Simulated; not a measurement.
# KF: Mn on a K site, part 3 of 3

What does a Mn on a K site cost in KF, and how do its neighbours move? It is set in a cell of 32 host atoms, in the charges +1, 0, -1.

DFT PBE, scalar-relativistic, plane waves, PAW. The steps go on from the part before.

### Step 14. Charge state -1


Contents of input.yaml:

```yaml
crystal:
  lattice:
    - [5.4206645416, -5.4206645416, -5.4206645416]
    - [-5.4206645416, -5.4206645416, 5.4206645416]
    - [-5.4206645416, 5.4206645416, -5.4206645416]
  atoms:
    - { symbol: Mn, position: [0.25, 0.75, 0.0], spin: 4.0 }
    - { symbol: K, position: [0.25, 0.99871447, 0.75128553] }
    - { symbol: K, position: [0.25, 0.25, 0.5] }
    - { symbol: K, position: [0.00128553, 0.75, 0.24871447] }
    - { symbol: K, position: [0.25, 0.50128553, 0.24871447] }
    - { symbol: K, position: [1.00128553, 0.99871447, 1.0] }
    - { symbol: K, position: [0.00128553, 0.2525710599, 0.75128553] }
    - { symbol: K, position: [0.75, 0.75, 0.5] }
    - { symbol: K, position: [0.00128553, 0.50128553, 0.5025710599] }
    - { symbol: K, position: [0.7474289401, 0.99871447, 0.24871447] }
    - { symbol: K, position: [0.75, 0.25, 0.0] }
    - { symbol: K, position: [0.49871447, 0.75, 0.75128553] }
    - { symbol: K, position: [0.7525710599, 0.50128553, 0.75128553] }
    - { symbol: K, position: [0.49871447, 0.99871447, 0.4974289401] }
    - { symbol: K, position: [0.49871447, 0.2474289401, 0.24871447] }
    - { symbol: K, position: [0.49871447, 0.50128553, 0.0] }
    - { symbol: F, position: [0.25, 0.5091286212, 0.7591286212] }
    - { symbol: F, position: [0.25, 0.75, 0.5] }
    - { symbol: F, position: [0.25, -0.0091286212, 0.2408713788] }
    - { symbol: F, position: [0.0091286212, 0.5091286212, 0.0] }
    - { symbol: F, position: [0.25, 0.25, 0.0] }
    - { symbol: F, position: [0.0091286212, 0.75, 0.7591286212] }
    - { symbol: F, position: [0.0, 0.0, 0.5] }
    - { symbol: F, position: [0.75, 0.5, 0.25] }
    - { symbol: F, position: [0.0, 0.25, 0.25] }
    - { symbol: F, position: [0.75, 0.75, 0.0] }
    - { symbol: F, position: [0.75, 0.0, 0.75] }
    - { symbol: F, position: [0.5, 0.5, 0.5] }
    - { symbol: F, position: [0.75, 0.25, 0.5] }
    - { symbol: F, position: [0.4908713788, 0.75, 0.2408713788] }
    - { symbol: F, position: [0.4908713788, -0.0091286212, 0.0] }
    - { symbol: F, position: [0.5, 0.25, 0.75] }
  host:
    lattice:
      - [0.0, 2.7103322708, 2.7103322708]
      - [2.7103322708, 0.0, 2.7103322708]
      - [2.7103322708, 2.7103322708, 0.0]
    atoms:
      - { symbol: K, position: [0.0, 0.0, 0.0] }
      - { symbol: F, position: [0.5, 0.5, 0.5] }
total_charge: -1
basis:
  ecutwfc: 420
  xc_grid: 2
kpoints:
  mp_grid: { grid: [2, 2, 2], shift: [0.5, 0.5, 0.5] }
hamiltonian:
  xc: pbe
scf:
  occupations: { method: gaussian, width: 0.01 }
output:
  forces: true
  stress: false
  eigenvalues: true
  populations: true
  charged_corrections:
    defect_position: [0.25, 0.75, 0.0]
    epsilon: [[6.5394, 0.0, 0.0], [0.0, 6.5394, 0.0], [0.0, 0.0, 6.5394]]
  write_density: true
  write_potential: true
  elf: true
  volumetric_format: npy
magnetization:
  spin_polarized: true
relax:
  adjacent_minimum: "off"
  f_tol: 0.025
  max_steps: 45
```

Command:

```bash
> dft run input.yaml --threads 4 --pin off --max-ram 6144MiB --backend cpu --events-out ev --progress --plain --runs-dir out
```

Output, shortened:

```text
Warning: RAYON_NUM_THREADS=4 ignored (pool sized by the plan → 4); use --threads N
[...]
Pseudopotentials: kind: paw
Pseudopotential: Mn, paw, valence charge 15, recommended cutoff 420 eV (normal), Mn.paw
Pseudopotential: K, paw, valence charge 9, recommended cutoff 420 eV (normal), K.paw
Pseudopotential: F, paw, valence charge 7, recommended cutoff 420 eV (normal), F.paw
Functional definition: PBE
[...]
Crystal: 32 atoms, lattice volume = 637.115 Å³
[...]
spin=Collinear: Kerker preconditioning applied to the charge; magnetization (m = ρ↑ − ρ↓) channel mixes plain (no charge-response kernel on spin).
SCF iter   2: F=—  HF=-39930.864822 eV  |F-HF|=—  |Δ(HF+E_count)|=   2.22e-1  Δρ=6.36e-3 (↑5.93e-3 ↓6.36e-3)  dr2=5.33e-1  dr2_m=1.13e-3  M=5.000 μB ∫|m|=5.107 μB  β_m=0.59  ethr=4.23e-4  ⟨swp⟩=2.0  Hψ=699  notcnv=0  defer=110
[...]
```

### Step 15. The output, continued: Mn on a K site (a), charge -1, atoms relaxed at the host's cell

Output, continued, shortened:

```text
spin=Collinear: Resta preconditioning applied to the charge; magnetization (m = ρ↑ − ρ↓) channel mixes plain (no charge-response kernel on spin).
SCF iter   3: F=—  HF=-39930.672910 eV  |F-HF|=—  |Δ(HF+E_count)|=   1.92e-1  Δρ=1.49e-3 (↑1.44e-3 ↓1.49e-3)  dr2=3.17e-2  dr2_m=8.20e-4  M=5.000 μB ∫|m|=5.111 μB  β_m=0.57  ethr=2.02e-4  ⟨swp⟩=2.0  Hψ=1122  notcnv=0  defer=110
[...]
  F (periodic)     = -39930.785293  (uncorrected; the corrections below are reported, never added to it)
[...]
  F Makov-Payne    = -39930.415710  (F + E_corr1; no measured alignment; for a localised charge, not one spread in a band: unchecked)
  no potential alignment in this run, which stands beside a crystal: run the host's input off dft write-host-input, and read the two finished runs by dft place-levels (neither reads a slab, a wire or a sheet, whose cell leaves a vacuum)
--- Band table (eV) ---
```

### Step 16. The output, continued: Mn on a K site (a), charge -1, atoms relaxed at the host's cell

The log, continued, shortened:

```text
[...]
--- Relaxed structure (6 steps of the walk, 6 accepted, 0 SCFs on fresh bases) ---
  F+E_penalty+E_count = -39930.78529259 eV   max|allowed force component| = 8.603e-4 eV/Å
  atoms:
    - { symbol: Mn, position: [0.25000000000000006, 0.75, 0.0] }
    - { symbol: K, position: [0.25000000000000006, 0.9978006487412189, 0.7521993512587809] }
    - { symbol: K, position: [0.25, 0.25, 0.5] }
[...]
    19      F      7.7793     0.0095
    20      F      7.7842    -0.0006
    21      F      7.7793     0.0095
    22      F      7.7836    -0.0004
    23      F      7.7836    -0.0004
    24      F      7.7836    -0.0004
    25      F      7.7842    -0.0006
    26      F      7.7836    -0.0004
    27      F      7.7836    -0.0004
    28      F      7.7842    -0.0006
    29      F      7.7793     0.0095
    30      F      7.7793     0.0095
    31      F      7.7836    -0.0004
  spilling = 0.005002 (of n_electrons = 263.000000)
```

It took 1.9 min on 4 threads of Arm Neoverse V1, shared host; peak memory 2.1 GiB.

Relaxation path:

```tsv
step	energy from step 1 (eV/cell)	largest force component (eV/Å)
1	0.0000	0.4604
2	-0.5075	0.2909
3	-0.5193	0.4147
4	-0.6216	0.0267
5	-0.6216	0.0266
6	-0.6246	0.0009
```

Step 1 is the start. Step 5 solves the same geometry again.

The largest move, 0.30 Å, is shared by several atoms, F22 among them.

The cell's moment is 5.00 μB; within the atoms' spheres the largest parts sit on Mn1 (4.76).

The maps below use the cell's axes, with the origin moved to put the defect at the centre.

Density in a lattice plane of the grid's cell (edges 9.39 and 9.39 Å, at 0.495 of the third edge), which holds Mn and K and F.

Ten even steps from '0' (0.01 e/Å³) to '9' (23.38 e/Å³):
```
100000000000100000000001
000000000000000000000000
000000000000000000000000
000000110000000000241000
000001110000000001320000
000001100000000000000000
000000000000000000000000
000000000000000000000000
220000000001440000000000
520000000004950000000002
100000000001200000000000
000000000000000000000000
000000000000000000000000
000000100000000000110000
000003410000000001110000
000002100000000001100000
000000000000000000000000
000000000000000000000000
110000000000220000000000
110000000002520000000001
```
Columns run along the first of these edges and rows up along the second, over one cell in 24 and 20 even steps from the bottom left corner. Atoms in the plane (fractional): Mn at (0.51, 0.51), K at (0.26, 0.76), K at (0.01, 0.01), K at (0.75, 0.26), F at (0.51, 0.01), F at (0.24, 0.24), F at (0.01, 0.51), F at (0.77, 0.78).

ELF in the same plane.

Ten even steps from '0' (0.00) to '9' (0.87):
```
996000000379985100000299
740000231026630000353037
000006998300000015898400
000079999600000048879720
000499689500000169788510
000399997101331137885100
231047740023322112320000
886100000232332221000015
888500003325885232000169
588400024238984242000388
985000012236642320000279
630000011122223200231026
100014552123431017998200
000269996112210189999600
001587697200000499699400
000588884000000499996000
220158740000220047730000
997102200015786200000016
999600000168888510000179
699500000488588400000499
```
Columns run along the first of these edges and rows up along the second, over one cell in 24 and 20 even steps from the bottom left corner. Atoms in the plane (fractional): Mn at (0.51, 0.51), K at (0.26, 0.76), K at (0.01, 0.01), K at (0.75, 0.26), F at (0.51, 0.01), F at (0.24, 0.24), F at (0.01, 0.51), F at (0.77, 0.78).

Both are smooth fields of the valence electrons: close to the nuclei they are not physical.

Spin density (up less down) in a lattice plane of the grid's cell (edges 9.39 and 9.39 Å, at 0.495 of the third edge), which holds Mn and K and F.

Ten even steps from ' ' (0.00 e/Å³) to '@' (7.70 e/Å³):
```
                                                
                                                
                                                
                                                
                                                
                                                
                                                
                                                
                      ..====..                  
                      ==@@==                    
                      ..::                      
                                                
                                                
                                                
                                                
                                                
                                                
                                                
                                                
                                                
```
Columns run along the first of these edges and rows up along the second, over one cell in 24 and 20 even steps from the bottom left corner. Atoms in the plane (fractional): Mn at (0.51, 0.51), K at (0.26, 0.76), K at (0.01, 0.01), K at (0.75, 0.26), F at (0.51, 0.01), F at (0.24, 0.24), F at (0.01, 0.51), F at (0.77, 0.78).

Outside the cores ELF peaks at 0.82 in the shell around F, 0.6 Å from F.

### Step 17. Charge -1 again, with another moment

From the relaxed positions the run starts again with a total moment of 1 μB; the lower of the two states is kept.

Contents of input.yaml:

```yaml
crystal:
  lattice:
    - [5.4206645416, -5.4206645416, -5.4206645416]
    - [-5.4206645416, -5.4206645416, 5.4206645416]
    - [-5.4206645416, 5.4206645416, -5.4206645416]
  atoms:
    - { symbol: Mn, position: [0.25, 0.75, 0.0], spin: 1.0 }
    - { symbol: K, position: [0.25, 0.9978006487, 0.7521993513] }
    - { symbol: K, position: [0.25, 0.25, 0.5] }
    - { symbol: K, position: [0.0021993513, 0.75, 0.2478006487] }
    - { symbol: K, position: [0.25, 0.5021993513, 0.2478006487] }
    - { symbol: K, position: [1.0021993513, 0.9978006487, 1.0] }
    - { symbol: K, position: [0.0021993513, 0.2543987025, 0.7521993513] }
    - { symbol: K, position: [0.75, 0.75, 0.5] }
    - { symbol: K, position: [0.0021993513, 0.5021993513, 0.5043987025] }
    - { symbol: K, position: [0.7456012975, 0.9978006487, 0.2478006487] }
    - { symbol: K, position: [0.75, 0.25, 0.0] }
    - { symbol: K, position: [0.4978006487, 0.75, 0.7521993513] }
    - { symbol: K, position: [0.7543987025, 0.5021993513, 0.7521993513] }
    - { symbol: K, position: [0.4978006487, 0.9978006487, 0.4956012975] }
    - { symbol: K, position: [0.4978006487, 0.2456012975, 0.2478006487] }
    - { symbol: K, position: [0.4978006487, 0.5021993513, 0.0] }
    - { symbol: F, position: [0.25, 0.4814854555, 0.7314854555] }
    - { symbol: F, position: [0.25, 0.75, 0.5] }
    - { symbol: F, position: [0.25, 0.0185145445, 0.2685145445] }
    - { symbol: F, position: [-0.0185145445, 0.4814854555, 0.0] }
    - { symbol: F, position: [0.25, 0.25, 0.0] }
    - { symbol: F, position: [-0.0185145445, 0.75, 0.7314854555] }
    - { symbol: F, position: [0.0, 0.0, 0.5] }
    - { symbol: F, position: [0.75, 0.5, 0.25] }
    - { symbol: F, position: [0.0, 0.25, 0.25] }
    - { symbol: F, position: [0.75, 0.75, 0.0] }
    - { symbol: F, position: [0.75, 0.0, 0.75] }
    - { symbol: F, position: [0.5, 0.5, 0.5] }
    - { symbol: F, position: [0.75, 0.25, 0.5] }
    - { symbol: F, position: [0.5185145445, 0.75, 0.2685145445] }
    - { symbol: F, position: [0.5185145445, 0.0185145445, 0.0] }
    - { symbol: F, position: [0.5, 0.25, 0.75] }
  host:
    lattice:
      - [0.0, 2.7103322708, 2.7103322708]
      - [2.7103322708, 0.0, 2.7103322708]
      - [2.7103322708, 2.7103322708, 0.0]
    atoms:
      - { symbol: K, position: [0.0, 0.0, 0.0] }
      - { symbol: F, position: [0.5, 0.5, 0.5] }
total_charge: -1
basis:
  ecutwfc: 420
  xc_grid: 2
kpoints:
  mp_grid: { grid: [2, 2, 2], shift: [0.5, 0.5, 0.5] }
hamiltonian:
  xc: pbe
scf:
  occupations: { method: gaussian, width: 0.01 }
output:
  forces: true
  stress: false
  eigenvalues: true
  populations: true
  charged_corrections:
    defect_position: [0.25, 0.75, 0.0]
    epsilon: [[6.5394, 0.0, 0.0], [0.0, 6.5394, 0.0], [0.0, 0.0, 6.5394]]
  write_density: true
  write_potential: true
  elf: true
  volumetric_format: npy
magnetization:
  spin_polarized: true
relax:
  adjacent_minimum: "off"
  f_tol: 0.025
  max_steps: 45
```

Command:

```bash
> dft run input.yaml --threads 4 --pin off --max-ram 6144MiB --backend cpu --events-out ev --progress --plain --runs-dir out
```

Output, shortened:

```text
Warning: RAYON_NUM_THREADS=4 ignored (pool sized by the plan → 4); use --threads N
[...]
[... 5 set-up lines as earlier in the session ...]
[...]
Crystal: 32 atoms, lattice volume = 637.115 Å³
[...]
Fermi energy:    5.932410 eV
[...]
--- Forces (eV/Å), atoms counted from 1 ---
  atom   1  Mn    -0.00000000     0.00000000     0.00000000
  atom   2  K     -0.00000000    -0.00031195     0.00031195
  atom   3  K      0.00000000     0.00000000    -0.00000000
  atom   4  K     -0.00031195     0.00031195    -0.00000000
  atom   5  K     -0.00000000     0.00031195    -0.00031195
  atom   6  K     -0.00031195     0.00000000     0.00031195
  atom   7  K      0.00031195     0.00031195    -0.00000000
  atom   8  K      0.00000000     0.00000000    -0.00000000
[...]
```

### Step 18. More of the same log: Mn on a K site (a), charge -1, atoms relaxed at the host's cell, started again with a moment of 1 muB

The log, continued, shortened:

```text
  atom  23  F      0.00000000     0.00000000     0.00000000
  atom  24  F      0.00000000     0.00000000     0.00000000
  atom  25  F      0.00000000     0.00000000     0.00000000
  atom  26  F     -0.00000000     0.00000000     0.00000000
  atom  27  F      0.00000000    -0.00000000    -0.00000000
  atom  28  F     -0.00000000     0.00000000    -0.00000000
  atom  29  F      0.00000000     0.00000000    -0.00000000
[...]
    19      F      7.7793     0.0095
    20      F      7.7842    -0.0006
    21      F      7.7793     0.0095
    22      F      7.7836    -0.0004
    23      F      7.7836    -0.0004
    24      F      7.7836    -0.0004
    25      F      7.7842    -0.0006
    26      F      7.7836    -0.0004
    27      F      7.7836    -0.0004
    28      F      7.7842    -0.0006
    29      F      7.7793     0.0095
    30      F      7.7793     0.0095
    31      F      7.7836    -0.0004
  spilling = 0.005002 (of n_electrons = 263.000000)
```

Run time: 42 s. Hardware: 4 threads of Arm Neoverse V1, shared host; peak memory 2.1 GiB.

Step by step:

```tsv
step	energy from step 1 (eV/cell)	largest force component (eV/Å)
1	0.0000	0.0010
2	0.0000	0.0009
```

Step 1 is the start. Step 2 solves the same geometry again.

Total moment 5.00 μB. The largest moments inside atomic spheres (μB): Mn1 (4.76).

The maps below use the cell's axes, with the origin moved to put the defect at the centre.

Density in a lattice plane of the grid's cell (edges 9.39 and 9.39 Å, at 0.495 of the third edge), which holds Mn and K and F.

Ten even steps from '0' (0.01 e/Å³) to '9' (23.38 e/Å³):
```
100000000000100000000001
000000000000000000000000
000000000000000000000000
000000110000000000241000
000001110000000001320000
000001100000000000000000
000000000000000000000000
000000000000000000000000
220000000001440000000000
520000000004950000000002
100000000001200000000000
000000000000000000000000
000000000000000000000000
000000100000000000110000
000003410000000001110000
000002100000000001100000
000000000000000000000000
000000000000000000000000
110000000000220000000000
110000000002520000000001
```
Columns run along the first of these edges and rows up along the second, over one cell in 24 and 20 even steps from the bottom left corner. Atoms in the plane (fractional): Mn at (0.51, 0.51), K at (0.26, 0.76), K at (0.01, 0.01), K at (0.75, 0.26), F at (0.51, 0.01), F at (0.24, 0.24), F at (0.01, 0.51), F at (0.77, 0.78).

ELF in the same plane.

Ten even steps from ' ' (0.00) to '@' (0.87):
```
@@@@**            --##@@@@%%++..          ::@@@@
##==        ::--..  ::****--        --++--  --##
          **@@@@%%--            ..++%%@@%%==    
        ##@@@@@@@@**            ==%%%%##@@##::  
      ==@@@@**%%@@++          ..**@@##%%%%++..  
      --@@@@@@@@##..  ..----....--##%%%%++..    
::--..  ==####==    ::----::::....::--::        
%%%%**..          ::--::----::::::..        ..++
%%%%%%++        ----::++%%%%++::--::      ..**@@
++%%%%==      ::==::--%%@@%%==::==::      --%%%%
@@%%++        ..::::--****==::--::        ::##@@
**--          ......::::::::--::    ::--..  ::**
..      ..==++++::..::--==--..  ..##@@@@%%::    
      ::**@@@@@@**....::::..  ..%%@@@@@@@@**    
    ..++%%##**@@##::          ==@@@@**@@@@==    
      ++%%%%%%%%==            ==@@@@@@@@**      
::::  ..++%%##==        ::::    ==####--        
@@@@##..  ::::      ..++##%%**::            ..**
@@@@@@**          ..**%%%%%%%%++..        ..##@@
**@@@@++          ==%%%%++%%%%==          ==@@@@
```
Columns run along the first of these edges and rows up along the second, over one cell in 24 and 20 even steps from the bottom left corner. Atoms in the plane (fractional): Mn at (0.51, 0.51), K at (0.26, 0.76), K at (0.01, 0.01), K at (0.75, 0.26), F at (0.51, 0.01), F at (0.24, 0.24), F at (0.01, 0.51), F at (0.77, 0.78).

Both are smooth fields of the valence electrons: close to the nuclei they are not physical.

Spin density (up less down) in a lattice plane of the grid's cell (edges 9.39 and 9.39 Å, at 0.495 of the third edge), which holds Mn and K and F.

Ten even steps from ' ' (0.00 e/Å³) to '@' (7.70 e/Å³):
```
                                                
                                                
                                                
                                                
                                                
                                                
                                                
                                                
                      ..====..                  
                      ==@@==                    
                      ..::                      
                                                
                                                
                                                
                                                
                                                
                                                
                                                
                                                
                                                
```
Columns run along the first of these edges and rows up along the second, over one cell in 24 and 20 even steps from the bottom left corner. Atoms in the plane (fractional): Mn at (0.51, 0.51), K at (0.26, 0.76), K at (0.01, 0.01), K at (0.75, 0.26), F at (0.51, 0.01), F at (0.24, 0.24), F at (0.01, 0.51), F at (0.77, 0.78).

Outside the cores ELF peaks at 0.82 in the shell around F, 0.6 Å from F.

Both starts end within 3 meV of each other, with 5.00 and 5.00 μB.

### Step 19. Energies of the defect

| charge | E(defect cell) - E(host) (eV) | image and alignment correction (eV) | over the neutral state, Fermi level at the valence top (eV) | formation energy (eV) | moment over the host's (μB) | largest move (Å) | neighbours |
| --- | --- | --- | --- | --- | --- | --- | --- |
| +1 | -2363.505 | 0.229 | -5.804 | -1.03 | 5.00 | 0.50 | 6 F at 2.21 Å |
| 0 | -2356.300 | 0.000 | 0.000 | 4.78 | 6.00 | 0.10 | 6 F at 2.61 Å |
| -1 | -2349.939 | 0.210 | 5.398 | 10.17 | 5.00 | 0.20 | 6 F at 2.91 Å |

Atoms are taken from and returned to the elements' standard states: K -1537.784 eV, Mn -3898.860 eV an atom at this level. Charged cells are corrected for image charges with the static dielectric tensor and aligned with the host's potential at far atoms (dft place-levels); the valence top of the host lies at 1.173 eV on the runs' scale, and no band-filling term is added.

```tsv
Fermi level (eV)	charge +1	charge 0	charge -1
0.00	-1.03	4.78	10.17
1.49	0.46	4.78	8.68
2.98	1.95	4.78	7.19
4.47	3.44	4.78	5.70
5.96	4.93	4.78	4.21
```

### Step 20. Summary of results

The summary covers parts 1 to 3.

| quantity | value |
| --- | --- |
| formation energy, neutral | 4.78 eV |
| moment, neutral | 6.00 μB |
| nearest atoms after relaxation, one image of each, neutral | 6 F at 2.61 Å |
| level (+1/0) above the valence top | 5.80 eV |
| level (0/-1) above the valence top | 5.40 eV |
| step 8, run with mp_grid.grid [1, 1, 1] (against step 6) | converged, 13 SCF cycles; not a sound result |

**Reading.** The neutral defect costs 4.78 eV against the elements. The neutral defect changes the cell's moment by 6.00 μB. Among the charges computed the stable one is +1 at the valence top, changing to -1 at 5.60 eV, in a gap of 5.96 eV. The levels on either side of charge 0 are inverted, so that state is never the lowest (negative U). The alignment term, up to 0.16 eV here, is marked as doubtful by the program in a cell of this size. Levels are placed in the host's Kohn-Sham gap, which is usually too small at this level and squeezes them. With 32 host sites the defect feels its images, so energies are good to tenths of an eV at best. A distortion of lower symmetry was not tried.
